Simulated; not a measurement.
# Mg on a Ga site in GaN

A defect calculation: Mg on a Ga site in GaN, supercell of 16 sites, in the charges 0, -1.

Program: an electronic-structure code. Level of theory: DFT PBE, scalar-relativistic, plane waves, PAW. These are calculated values, not measurements.

## Step 1: The system as given

It takes space group F-43m (No. 216, cubic). The conventional cell has a = 4.507 Å, b = 4.507 Å, c = 4.507 Å, α = 90.00°, β = 90.00°, γ = 90.00°. Around Ga (site symmetry -43m) lie 4 N at 1.95 Å. Around N (site symmetry -43m) lie 4 Ga at 1.95 Å.

As a file:

```
CELL_PARAMETERS angstrom
0.00000 2.25350 2.25350
2.25350 0.00000 2.25350
2.25350 2.25350 0.00000
ATOMIC_POSITIONS crystal
Ga 0.00000 0.00000 0.00000
N 0.25000 0.25000 0.25000
```

Source of the structure: the Materials Project (structure only).

## Step 2: Probe: one point at the start

The input, input.yaml:

```yaml
crystal:
  lattice:
    - [0.0, 2.25350061, 2.25350061]
    - [2.25350061, 0.0, 2.25350061]
    - [2.25350061, 2.25350061, 0.0]
  atoms:
    - { symbol: Ga, position: [0.0, 0.0, 0.0] }
    - { symbol: "N", position: [0.25, 0.25, 0.25] }
basis:
  ecutwfc: 420
kpoints:
  mp_grid: { grid: [8, 8, 8] }
hamiltonian:
  xc: pbe
scf:
  occupations: { method: gaussian, width: 0.1 }
output:
  forces: true
  stress: true
  eigenvalues: true
```

Run with:

```
$ dft run input.yaml --threads 4 --pin off --max-ram 8192MiB --backend cpu --events-out ev --progress --plain --runs-dir out
```

Output (excerpt; [...] marks lines left out):

```text
[...]
SCF converged after 6 iterations
Free energy (F): -4167.897770 eV
[...]
E sigma→0 (E₀):  -4167.897770 eV
Fermi energy:    10.511978 eV
[...]
--- Forces (eV/Å), atoms counted from 1 ---
  atom   1  Ga     0.00000000    -0.00000000    -0.00000000
  atom   2  N     -0.00000000     0.00000000    -0.00000000
[...]
--- Stress (GPa, compression-positive) ---
        5.020456      -0.000000      -0.000000
       -0.000000       5.020456       0.000000
       -0.000000       0.000000       5.020456
  P = ⅓ Tr σ = 5.0205 GPa (50.205 kbar)
--- Band table (eV; the first three rows and the last of 29) ---
  k-point 0: bands = ["-6.2809", "-3.8373", "-3.8373", "-3.8373", "-3.5203", "-3.5203", "9.6505", "9.6505", "9.6505", "11.3671", "19.9614", "19.9614", "19.9614"]
[...]
```

It took 0.43 s on 4 threads of Arm Neoverse V1, shared host; peak memory 0.28 GiB.

From the probe: pressure 5.0 GPa, largest force 0.00 eV/Å, gap on this mesh 1.72 eV. By this gap the next run takes a mesh of 10×10×10 and a smearing of 0.02 eV.

## Step 3: Relaxing cell and atoms

input.yaml, as its differences from that of step 2:

```diff
@@ -11,3 +11,3 @@
 kpoints:
-  mp_grid: { grid: [8, 8, 8] }
+  mp_grid: { grid: [10, 10, 10] }
 hamiltonian:
@@ -15,3 +15,3 @@
 scf:
-  occupations: { method: gaussian, width: 0.1 }
+  occupations: { method: gaussian, width: 0.02 }
 output:
@@ -20 +20,10 @@
   eigenvalues: true
+  write_density: true
+  write_potential: true
+  elf: true
+  volumetric_format: npy
+relax:
+  adjacent_minimum: "off"
+  f_tol: 0.005
+  max_steps: 80
+  cell: { stress_tol: 0.05 }
```

Run with:

```
$ dft run input.yaml --threads 4 --pin off --max-ram 8192MiB --backend cpu --events-out ev --progress --plain --runs-dir out
```

Output:

```text
Warning: RAYON_NUM_THREADS=4 ignored (pool sized by the plan → 4); use --threads N
Engine: dft, aarch64-unknown-linux-gnu
Pseudopotentials: kind: paw
Pseudopotential: Ga, paw, valence charge 13, recommended cutoff 420 eV (normal), Ga.paw
Pseudopotential: N, paw, valence charge 5, recommended cutoff 420 eV (normal), N.paw
Functional definition: PBE
  parameter kappa = 0.804
  parameter beta = 0.06672455060314922
  exchange = pbe_x(kappa = kappa, mu = beta*pi^2/3)
  correlation = pbe_c(beta = beta)
Crystal: 2 atoms, lattice volume = 22.888 Å³
Basis set: ecut = 420 eV, 459 PW (Γ), exchange–correlation on 48×48×48 points (8 copies of the dense FFT grid, shifted against one another)
Bands: 13, of which v1, the nominal top of the filled ones, is band 9 counted from 1 (8 counted from 0)
Symmetry: 24 space group operations
Space group: F-43m (ITA 216), of the structure as read, at distance tolerance 2.8e-5 Å
k-points: 47 of 1000 (time reversal used)
Non-local potential: Ga, projectors of the file, l = 0: 2, l = 1: 2, l = 2: 3, l = 3: 1
Non-local potential: N, projectors of the file, l = 0: 2, l = 1: 2, l = 2: 1
PAW form: soft (Blöchl's): semilocal exchange-correlation on the pseudo side does not see the compensation charge
PAW one-centre angular grid: Ga, 590 points (default); XC on 64 Gauss nodes
PAW one-centre angular grid: N, 110 points (default); XC on 64 Gauss nodes
Initial density: superposition of atomic densities (neutral atoms: chi_scale 0, normalization atom), corrected by the library's trained network
Initial wavefunctions: pseudopotential atomic-orbital guess
Functional: x = pbe(κ = 0.804, μ = 0.2195149727645171), c = pbe(β = 0.06672455060314922)
SCF iter   1: F=—  HF=-4167.897805 eV  |F-HF|=—  |Δ(HF+E_count)|=         —  Δρ=6.26e-4  dr2=3.04e-5  ethr=1.77e-3  ⟨swp⟩=5.0  Hψ=3274  notcnv=0
preconditioner: auto → none  [insulator: Δε(μ)=1.714 eV  Ē_g=18.752 eV  σ=0.020 eV  W_gap=1.00  n_scr=8 (ndim 8)  ℏωp=32.9 eV  f_vac=0.001  D(μ)=0.00/eV (n_scr^D=0)  ε∞_Penn≈4.1]
SCF iter   2: F=—  HF=-4167.898092 eV  |F-HF|=—  |Δ(HF+E_count)|=   2.87e-4  Δρ=3.42e-4  dr2=9.50e-6  ethr=1.69e-7  ⟨swp⟩=2.7  Hψ=1484  notcnv=0
SCF iter   3: F=—  HF=-4167.898135 eV  |F-HF|=—  |Δ(HF+E_count)|=   4.27e-5  Δρ=1.24e-4  dr2=1.24e-6  ethr=5.28e-8  ⟨swp⟩=2.0  Hψ=1003  notcnv=0
SCF iter   4: F=—  HF=-4167.898142 eV  |F-HF|=—  |Δ(HF+E_count)|=   6.90e-6  Δρ=2.37e-5  dr2=9.66e-8  ethr=6.86e-9  ⟨swp⟩=2.0  Hψ=1034  notcnv=0
iter 5 did not close the SCF: its close was put off for the readings that it lacked (scf_convergence_deferred on its scf_iter line)
SCF iter   5: F=-4167.898142 eV  HF=-4167.898142 eV  |F-HF|=6.89e-9  |Δ(HF+E_count)|=   1.67e-8  Δρ=1.03e-5  dr2=9.16e-9  ethr=5.37e-10  ⟨swp⟩=2.0  Hψ=1034  notcnv=0
SCF iter   6: F=-4167.898142 eV  HF=-4167.898142 eV  |F-HF|=7.91e-11  |Δ(HF+E_count)|=   9.45e-9  Δρ=1.70e-6  dr2=2.54e-10  ethr=5.09e-11  ⟨swp⟩=4.1  Hψ=3077  notcnv=0
SCF 1 converged in 6 iterations: F = -4167.898142 eV  dr2 = 2.54e-10
relax step   1: F+E_penalty+E_count = -4167.89814212 eV  Δ(F+E_penalty+E_count) = +0.000e0 eV  max|allowed force component| = 2.498e-16 eV/Å  Δτ_max = 0.0000 Å  P = +5.027 GPa  Ω = 22.888 Å³  (6 SCF iters, dr2 threshold 1.00e-7 eV, accepted)
[... 13 lines left out ...]
relax step   2: F+E_penalty+E_count = -4167.90492783 eV  Δ(F+E_penalty+E_count) = -6.786e-3 eV  max|allowed force component| = 5.089e-17 eV/Å  Δτ_max = 0.0000 Å  P = +1.985 GPa  Ω = 23.253 Å³  energy of the carried Pulay correction = -1.162e-3 eV  (6 SCF iters, dr2 threshold 2.00e-7 eV, accepted)
[... 25 lines left out ...]
relax step   4: F+E_penalty+E_count = -4167.90569422 eV  Δ(F+E_penalty+E_count) = +2.993e-5 eV  max|allowed force component| = 8.789e-17 eV/Å  Δτ_max = 0.0000 Å  P = +0.001 GPa  Ω = 23.508 Å³  energy of the carried Pulay correction = -1.963e-3 eV  (6 SCF iters, accepted)
[... 25 lines left out ...]
relax step   6: F+E_penalty+E_count = -4167.90792133 eV  Δ(F+E_penalty+E_count) = +4.609e-5 eV  max|allowed force component| = 9.252e-17 eV/Å  Δτ_max = 0.0000 Å  P = +0.003 GPa  Ω = 23.525 Å³  energy of the carried Pulay correction = -5.317e-5 eV  (6 SCF iters, accepted)
[... 15 lines left out ...]
relax step   7: F+E_penalty+E_count = -4167.90794081 eV  Δ(F+E_penalty+E_count) = -1.948e-5 eV  max|allowed force component| = 1.180e-16 eV/Å  Δτ_max = 0.0000 Å  P = +0.004 GPa  Ω = 23.525 Å³  stress off target by 3.98e-3 GPa  SCF on the basis re-selected at this cell (its energy is not comparable with the rows above)  (7 SCF iters)
[... 1 line left out ...]
SCF converged after 7 iterations
Free energy (F): -4167.907941 eV
Harris-Foulkes:  -4167.907941 eV  (|F-HF|=1.82e-12)
Internal energy: -4167.907941 eV  (E = F + TS)
E sigma→0 (E₀):  -4167.907941 eV
Fermi energy:    10.008838 eV
--- Per-component energies (eV) ---
  E_band       = -12.263580
  E_kinetic    = 246.000713
  E_local      = -1971.445248  (includes V_loc(G=0)·N_el)
  E_nonlocal   = 474.232153
  E_hartree    = 904.989963
  E_xc         = -128.406143
  E_vxc        = -133.611890  (∫ρ·V_xc dr)
  E_paw        = -2120.319652  (= ΣΔE_a)
  E_vpaw       = -437.419265  (= ΣTr[D̂ρ^β])
  E_aug_tail   = 0.000031  (compensation charges beyond the density's cutoff)
  E_ewald      = -1572.959757
  E_smearing   = -0.000000  (= −TS)
  E_closure    = -0.000000  (closes the sum)
  Σ components = -4167.907941   (vs F -4167.907941, Δ=0.00e0)
--- Forces (eV/Å), atoms counted from 1 ---
  atom   1  Ga     0.00000000    -0.00000000    -0.00000000
  atom   2  N     -0.00000000     0.00000000     0.00000000
  max |Σ_I F_I| component: 2.31e-17 eV/Å
--- Stress (GPa, compression-positive) ---
        0.003980      -0.000000      -0.000000
       -0.000000       0.003980       0.000000
        0.000000       0.000000       0.003980
  P = ⅓ Tr σ = 0.0040 GPa (0.040 kbar)
--- Band table (eV; the first three rows and the last of 47) ---
  k-point 0: bands = ["-6.4633", "-4.2272", "-4.2272", "-4.2272", "-3.9367", "-3.9367", "9.2383", "9.2383", "9.2383", "10.7791", "19.3769", "19.3769", "19.3769"]
  k-point 1: bands = ["-6.3609", "-4.2148", "-4.2148", "-4.1853", "-3.9379", "-3.9379", "8.1258", "9.1351", "9.1351", "11.6602", "18.8797", "19.5342", "19.5342"]
  k-point 2: bands = ["-6.1083", "-4.1859", "-4.1859", "-4.0129", "-3.9366", "-3.9366", "6.3523", "8.8821", "8.8821", "12.7326", "18.1067", "19.7904", "19.7904"]
  k-point 46: bands = ["-5.5217", "-4.0951", "-4.0587", "-3.9384", "-3.9114", "-2.0055", "3.5919", "5.7662", "5.8090", "15.0145", "17.1763", "19.7363", "20.2999"]
--- Relaxed structure (5 steps of the walk, 5 accepted, 2 SCFs on fresh bases) ---
  F+E_penalty+E_count = -4167.90794081 eV   max|allowed force component| = 1.180e-16 eV/Å   (the final SCF, on the basis selected at the relaxed cell)
  cell:  # Å, volume = 23.5255 Å³
    - [6.722166493260689e-34, 2.2742384960791115, 2.2742384960791115]
    - [2.2742384960791115, 2.6035474970934463e-33, 2.2742384960791115]
    - [2.2742384960791115, 2.2742384960791115, 9.348140777922244e-34]
  atoms:
    - { symbol: Ga, position: [-3.900404132816506e-34, 4.254278173967903e-34, 4.790653292945809e-34] }
    - { symbol: N, position: [0.25, 0.25, 0.25] }
```

It took 4.2 s on 4 threads of Arm Neoverse V1, shared host; peak memory 0.32 GiB.

Step by step:

| step | E - E(step 1) (eV/cell) | largest force component (eV/Å) | pressure (GPa) | volume (Å³) |
| --- | --- | --- | --- | --- |
| 1 | 0.0000 | 0.0000 | 5.03 | 22.89 |
| 2 | -0.0068 | 0.0000 | 1.99 | 23.25 |
| 3 | -0.0076 | 0.0000 | 0.08 | 23.50 |
| 4 | -0.0076 | 0.0000 | 0.00 | 23.51 |
| 5 | -0.0098 | 0.0000 | 0.13 | 23.51 |
| 6 | -0.0098 | 0.0000 | 0.00 | 23.53 |
| 7 | -0.0098 | 0.0000 | 0.00 | 23.53 |

Step 1 is the start. Steps 5, 7 each repeat the geometry before them on a plane-wave basis chosen anew, so the energy can jump there without any move.

Lengths and angles in the start's conventional setting:

|  | before | after | change |
| --- | --- | --- | --- |
| a (Å) | 4.507 | 4.548 | +0.9 % |
| b (Å) | 4.507 | 4.548 | +0.9 % |
| c (Å) | 4.507 | 4.548 | +0.9 % |
| volume (Å³/atom) | 11.44 | 11.76 | +2.8 % |
| shortest distance (Å) | 1.952 | 1.970 | +0.9 % |
| space group (0.01 Å) | F-43m | F-43m | same |

The run keeps the 24 symmetry operations of the start, so it could not have lowered the symmetry.

The maps below are laid out on this run's own conventional cell (a, b, c = 4.548, 4.548, 4.548 Å).

Density in a lattice plane of the grid's cell (edges 4.55 and 4.55 Å, at 0.000 of the third edge), which holds Ga.

Values in e/Å³, 12 rows by 12 columns:
```
11.54  3.22  0.54  0.21  0.11  0.06  0.05  0.06  0.11  0.21  0.54  3.19
 0.75  0.54  0.34  0.24  0.16  0.11  0.09  0.11  0.16  0.24  0.34  0.54
 0.20  0.21  0.24  0.26  0.24  0.21  0.20  0.21  0.24  0.26  0.24  0.21
 0.09  0.11  0.16  0.24  0.34  0.54  0.75  0.54  0.34  0.24  0.16  0.11
 0.05  0.06  0.11  0.21  0.54  3.22 11.54  3.19  0.54  0.21  0.11  0.06
 0.04  0.05  0.09  0.20  0.75 11.54 52.78 11.54  0.75  0.20  0.09  0.05
 0.05  0.06  0.11  0.21  0.54  3.19 11.54  3.22  0.54  0.21  0.11  0.06
 0.09  0.11  0.16  0.24  0.34  0.54  0.75  0.54  0.34  0.24  0.16  0.11
 0.20  0.21  0.24  0.26  0.24  0.21  0.20  0.21  0.24  0.26  0.24  0.21
 0.75  0.54  0.34  0.24  0.16  0.11  0.09  0.11  0.16  0.24  0.34  0.54
11.54  3.19  0.54  0.21  0.11  0.06  0.05  0.06  0.11  0.21  0.54  3.22
52.78 11.54  0.75  0.20  0.09  0.05  0.04  0.05  0.09  0.20  0.75 11.54
```
Columns run along the first of these edges and rows up along the second, over one cell in 12 and 12 even steps from the bottom left corner. Atoms in the plane (fractional): Ga at (0.00, 0.00), Ga at (0.50, 0.50).

ELF in the same plane.

Ten even steps from '0' (0.01) to '9' (0.49):
```
000243321000000012334200
012344443100000134444321
333446765311111356765433
334468987532223578986443
334589998543334589998543
223578986443334468987532
111356764433333446765311
000134444321012344443100
000012334200000243321000
000012333100800133321000
000012334200000243321000
000134444321012344443100
111356765433333446765311
223578986443334468987532
334589998543334589998543
334468987532223578986443
333446765311111356764433
012344443100000134444321
000243321000000012334200
800133321000000012333100
```
Columns run along the first of these edges and rows up along the second, over one cell in 24 and 20 even steps from the bottom left corner. Atoms in the plane (fractional): Ga at (0.00, 0.00), Ga at (0.50, 0.50).

Both are smooth fields of the valence electrons: close to the nuclei they are not physical.

The highest ELF values outside the cores: 0.84 on the N–Ga line, 0.7 Å from N; 0.84 in the shell around N, 0.7 Å from N.

## Step 4: Changing settings: mp_grid.grid [12, 12, 12]

The input, input.yaml:

```yaml
crystal:
  lattice:
    - [0.0, 2.2742384961, 2.2742384961]
    - [2.2742384961, 0.0, 2.2742384961]
    - [2.2742384961, 2.2742384961, 0.0]
  atoms:
    - { symbol: Ga, position: [0.0, 0.0, 0.0] }
    - { symbol: "N", position: [0.25, 0.25, 0.25] }
basis:
  ecutwfc: 420
kpoints:
  mp_grid: { grid: [12, 12, 12] }
hamiltonian:
  xc: pbe
scf:
  occupations: { method: gaussian, width: 0.02 }
output:
  forces: true
  eigenvalues: true
  stress: true
```

Run with:

```
$ dft run input.yaml --threads 4 --pin off --max-ram 8192MiB --backend cpu --events-out ev --progress --plain --runs-dir out
```

Output:

```text
Warning: RAYON_NUM_THREADS=4 ignored (pool sized by the plan → 4); use --threads N
[... 9 set-up lines as earlier in the session ...]
Crystal: 2 atoms, lattice volume = 23.525 Å³
Basis set: ecut = 420 eV, 459 PW (Γ), exchange–correlation on 48×48×48 points (8 copies of the dense FFT grid, shifted against one another)
Bands: 13, of which v1, the nominal top of the filled ones, is band 9 counted from 1 (8 counted from 0)
[... 1 set-up line as earlier in the session ...]
Space group: F-43m (ITA 216), of the structure as read, at distance tolerance 2.9e-5 Å
k-points: 72 of 1728 (time reversal used)
[... 8 set-up lines as earlier in the session ...]
SCF iter   1: F=—  HF=-4167.907747 eV  |F-HF|=—  |Δ(HF+E_count)|=         —  Δρ=6.66e-4  dr2=5.13e-5  ethr=1.77e-3  ⟨swp⟩=5.0  Hψ=5034  notcnv=0
preconditioner: auto → none  [insulator: Δε(μ)=1.537 eV  Ē_g=18.542 eV  σ=0.020 eV  W_gap=1.00  n_scr=8 (ndim 8)  ℏωp=32.5 eV  f_vac=0.002  D(μ)=0.00/eV (n_scr^D=0)  ε∞_Penn≈4.1]
SCF iter   2: F=—  HF=-4167.908029 eV  |F-HF|=—  |Δ(HF+E_count)|=   2.82e-4  Δρ=3.63e-4  dr2=1.36e-5  ethr=2.85e-7  ⟨swp⟩=2.6  Hψ=2255  notcnv=0
SCF iter   3: F=—  HF=-4167.908073 eV  |F-HF|=—  |Δ(HF+E_count)|=   4.43e-5  Δρ=1.12e-4  dr2=1.14e-6  ethr=7.54e-8  ⟨swp⟩=2.0  Hψ=1584  notcnv=0
SCF iter   4: F=—  HF=-4167.908076 eV  |F-HF|=—  |Δ(HF+E_count)|=   2.92e-6  Δρ=2.86e-5  dr2=1.04e-7  ethr=6.31e-9  ⟨swp⟩=2.0  Hψ=1584  notcnv=0
iter 5 did not close the SCF: its close was put off for the readings that it lacked (scf_convergence_deferred on its scf_iter line)
SCF iter   5: F=-4167.908076 eV  HF=-4167.908076 eV  |F-HF|=2.87e-8  |Δ(HF+E_count)|=   1.14e-7  Δρ=1.12e-5  dr2=1.14e-8  ethr=5.79e-10  ⟨swp⟩=2.0  Hψ=1584  notcnv=0
SCF iter   6: F=-4167.908076 eV  HF=-4167.908076 eV  |F-HF|=1.90e-10  |Δ(HF+E_count)|=   3.15e-8  Δρ=2.68e-6  dr2=6.94e-10  ethr=6.31e-11  ⟨swp⟩=1.6  Hψ=2848  notcnv=0
SCF 1 converged in 6 iterations: F = -4167.908076 eV  dr2 = 6.94e-10
SCF converged after 6 iterations
Free energy (F): -4167.908076 eV
Harris-Foulkes:  -4167.908076 eV  (|F-HF|=1.90e-10)
Internal energy: -4167.908076 eV  (E = F + TS)
E sigma→0 (E₀):  -4167.908076 eV
Fermi energy:    10.008745 eV
--- Per-component energies (eV) ---
  E_band       = -12.264741
  E_kinetic    = 245.999183
  E_local      = -1971.444334  (includes V_loc(G=0)·N_el)
  E_nonlocal   = 474.233465
  E_hartree    = 904.989099
  E_xc         = -128.406258
  E_vxc        = -133.611986  (∫ρ·V_xc dr)
  E_paw        = -2120.319506  (= ΣΔE_a)
  E_vpaw       = -437.418477  (= ΣTr[D̂ρ^β])
  E_aug_tail   = 0.000031  (compensation charges beyond the density's cutoff)
  E_ewald      = -1572.959757
  E_smearing   = -0.000000  (= −TS)
  E_closure    = 0.000000  (closes the sum)
  Σ components = -4167.908076   (vs F -4167.908076, Δ=0.00e0)
--- Forces (eV/Å), atoms counted from 1 ---
  atom   1  Ga     0.00000000    -0.00000000     0.00000000
  atom   2  N     -0.00000000     0.00000000     0.00000000
  max |Σ_I F_I| component: 3.70e-17 eV/Å
--- Stress (GPa, compression-positive) ---
        0.007401       0.000000      -0.000000
       -0.000000       0.007401       0.000000
       -0.000000       0.000000       0.007401
  P = ⅓ Tr σ = 0.0074 GPa (0.074 kbar)
--- Band table (eV; the first three rows and the last of 72) ---
  k-point 0: bands = ["-6.4634", "-4.2272", "-4.2272", "-4.2272", "-3.9367", "-3.9367", "9.2382", "9.2382", "9.2382", "10.7791", "19.3768", "19.3768", "19.3768"]
  k-point 1: bands = ["-6.3913", "-4.2184", "-4.2184", "-4.1990", "-3.9376", "-3.9376", "8.3929", "9.1655", "9.1655", "11.4638", "19.0115", "19.4903", "19.4903"]
  k-point 2: bands = ["-6.2014", "-4.1962", "-4.1962", "-4.0913", "-3.9379", "-3.9379", "6.9628", "8.9760", "8.9760", "12.4087", "18.3360", "19.7212", "19.7212"]
  k-point 71: bands = ["-5.5214", "-4.0889", "-4.0691", "-3.9284", "-3.9259", "-1.9815", "3.6448", "5.6653", "5.7344", "15.4026", "17.3474", "19.2876", "20.2321"]
```

It took 0.74 s on 4 threads of Arm Neoverse V1, shared host; peak memory 0.31 GiB.

| run | ending | energy change | pressure (GPa) | gap (eV) | force (eV/Å) | cycles | time |
| --- | --- | --- | --- | --- | --- | --- | --- |
| step 3 | converged | 0 | 0.0 | 1.54 | 0.00 | - | 4.2 s |
| variant | converged | -0.1 meV/atom | 0.0 | 1.54 | 0.00 | 6 | 0.74 s |

Changing the k-point mesh hardly moves the energy: -0.1 meV/atom.

## Step 5: Band edges over the zone of the host

The input, input.yaml:

```yaml
crystal:
  lattice:
    - [0.0, 2.2742384961, 2.2742384961]
    - [2.2742384961, 0.0, 2.2742384961]
    - [2.2742384961, 2.2742384961, 0.0]
  atoms:
    - { symbol: Ga, position: [0.0, 0.0, 0.0] }
    - { symbol: "N", position: [0.25, 0.25, 0.25] }
basis:
  ecutwfc: 420
  xc_grid: 2
kpoints:
  mp_grid: { grid: [10, 10, 10] }
  band_path: { path: [VBM, CBM], npoints: 2 }
hamiltonian:
  xc: pbe
scf:
  occupations: { method: gaussian, width: 0.01 }
output:
  forces: true
  stress: true
  eigenvalues: true
```

Run with:

```
$ dft run input.yaml --threads 4 --pin off --max-ram 8192MiB --backend cpu --events-out ev --progress --plain --runs-dir out
```

Output (excerpt; [...] marks lines left out):

```text
[...]
SCF converged after 6 iterations
Free energy (F): -4167.907941 eV
[...]
E sigma→0 (E₀):  -4167.907941 eV
Fermi energy:    10.008740 eV
[...]
--- Forces (eV/Å), atoms counted from 1 ---
  atom   1  Ga     0.00000000    -0.00000000     0.00000000
  atom   2  N     -0.00000000    -0.00000000    -0.00000000
[...]
--- Stress (GPa, compression-positive) ---
        0.004090      -0.000000      -0.000000
        0.000000       0.004090       0.000000
       -0.000000       0.000000       0.004090
  P = ⅓ Tr σ = 0.0041 GPa (0.041 kbar)
--- Band table (eV; the first three rows and the last of 47) ---
  k-point 0: bands = ["-6.4633", "-4.2272", "-4.2272", "-4.2272", "-3.9367", "-3.9367", "9.2383", "9.2383", "9.2383", "10.7791", "19.3768", "19.3768", "19.3768"]
[...]
```

Wall time 1.1 s (4 threads of Arm Neoverse V1, shared host); peak memory 0.3 GiB.

bands.tsv puts the valence top at k = (0.000, 0.000, 0.000) and the conduction bottom at (0.000, 0.000, 0.000) (fractions of the reciprocal vectors), 1.541 eV apart.

(Part 1 of 4 ends here.)
